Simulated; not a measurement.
# Co3Ge2: how settings move the results

This session on Co3Ge2 sets out to test the SCF threshold.

Method: DFT r2SCAN, scalar-relativistic, plane waves, PAW.

2 further runs of the same task are left out: 2 that didn't finish. Runs told in other sessions of the task aren't counted.

### Step 1. Starting point

Symmetry: P-6m2, No. 187, hexagonal system. Conventional cell: a = 3.902 Å, b = 3.902 Å, c = 4.840 Å, α = 90.00°, β = 90.00°, γ = 120.00°. Co (site symmetry 3m) is surrounded by 5 Co at 2.35 to 2.58 Å and 6 Ge at 2.54 to 2.58 Å. Co (site symmetry -6m2) has 5 Ge at 2.25 to 2.42 Å and 6 Co at 2.58 Å in its first shell of neighbours. Ge (site symmetry -6m2) is surrounded by 8 Co at 2.42 to 2.54 Å. Ge (site symmetry -6m2) has 9 Co at 2.25 to 2.58 Å in its first shell of neighbours.

Coordinates:

```cif
data_structure
_symmetry_space_group_name_H-M 'P 1'
_symmetry_Int_Tables_number 1
_cell_length_a 3.9024
_cell_length_b 3.9024
_cell_length_c 4.8403
_cell_angle_alpha 90.000
_cell_angle_beta 90.000
_cell_angle_gamma 120.000
_cell_volume 63.84
loop_
_atom_site_label
_atom_site_type_symbol
_atom_site_fract_x
_atom_site_fract_y
_atom_site_fract_z
_atom_site_occupancy
Co1 Co 0.66667 0.33333 0.24227 1
Co2 Co 0.66667 0.33333 0.75773 1
Co3 Co 0.00000 0.00000 0.50000 1
Ge1 Ge 0.00000 0.00000 0.00000 1
Ge2 Ge 0.33333 0.66667 0.50000 1
```

The structure comes from the Materials Project (structure only); it is used as listed.

### Step 2. The base input

File input.yaml:

```yaml
crystal:
  lattice:
    - [3.9024008337, 0.0, 0.0]
    - [-1.9512004168, 3.3795782577, 0.0]
    - [0.0, 0.0, 4.84032033]
  atoms:
    - { symbol: Co, position: [0.66666667, 0.33333333, 0.24226979], spin: 1.53 }
    - { symbol: Co, position: [0.66666667, 0.33333333, 0.75773021], spin: 1.53 }
    - { symbol: Co, position: [0.0, 0.0, 0.5], spin: 0.73 }
    - { symbol: Ge, position: [0.0, 0.0, 0.0] }
    - { symbol: Ge, position: [0.33333333, 0.66666667, 0.5] }
basis:
  ecutwfc: 500
kpoints:
  mp_grid: { grid: [12, 12, 8] }
hamiltonian:
  xc: r2scan
scf:
  occupations: { method: gaussian, width: 0.1 }
output:
  forces: true
  stress: true
  eigenvalues: true
  populations: true
  write_density: true
  write_potential: true
  elf: true
  volumetric_format: npy
magnetization:
  spin_polarized: true
```


### Step 3. SCF threshold: 1e-03 eV

File input.yaml:

```yaml
crystal:
  lattice:
    - [3.9024008337, 0.0, 0.0]
    - [-1.9512004168, 3.3795782577, 0.0]
    - [0.0, 0.0, 4.84032033]
  atoms:
    - { symbol: Co, position: [0.6666666667, 0.3333333333, 0.24226979], spin: 1.47 }
    - { symbol: Co, position: [0.6666666667, 0.3333333333, 0.75773021], spin: 1.47 }
    - { symbol: Co, position: [0.0, 0.0, 0.5], spin: 0.65 }
    - { symbol: Ge, position: [0.0, 0.0, 0.0] }
    - { symbol: Ge, position: [0.3333333333, 0.6666666667, 0.5] }
basis:
  ecutwfc: 500
kpoints:
  mp_grid: { grid: [12, 12, 8] }
hamiltonian:
  xc: r2scan
scf:
  occupations: { method: gaussian, width: 0.1 }
  convergence: { dr2_threshold: "0.001 eV" }
output:
  forces: true
  stress: true
  eigenvalues: true
  populations: true
magnetization:
  spin_polarized: true
```

Run with:

```
> dft run input.yaml --threads 1 --pin off --max-ram 2560MiB --backend cpu --events-out ev --progress --plain --runs-dir out
```

### Step 4. SCF threshold set to 1e-04 eV

input.yaml: that of step 3 with these lines changed.

```diff
@@ -19,3 +19,3 @@
   occupations: { method: gaussian, width: 0.1 }
-  convergence: { dr2_threshold: "0.001 eV" }
+  convergence: { dr2_threshold: "0.0001 eV" }
 output:
```

### Step 5. SCF threshold set to 1e-05 eV

input.yaml: that of step 4 with these lines changed.

```diff
@@ -19,3 +19,3 @@
   occupations: { method: gaussian, width: 0.1 }
-  convergence: { dr2_threshold: "0.0001 eV" }
+  convergence: { dr2_threshold: "1e-05 eV" }
 output:
```

(Steps that only read results are left out.)

**Question.** What does this series show?

**Answer**, as computed:

```
                                                quantity               value
SCF threshold: within 10 and 1 meV/atom of 1e-05 eV from  1e-03 eV; 1e-03 eV
```

What this shows: Over the range tried, the SCF threshold moves the energy by 0.08 meV/atom at most. The magnetic state reached may not be the lowest one.

Time and hardware: 4 of the runs behind this (r2SCAN single point; inputs of 5 atoms) took 5.7 to 9.7 min of wall time each, on one thread of Intel Xeon at 2.5 GHz (Skylake/Cascade Lake) or virtual AMD Turin (Zen 5). The hosts were shared with other jobs. The program was a development build.
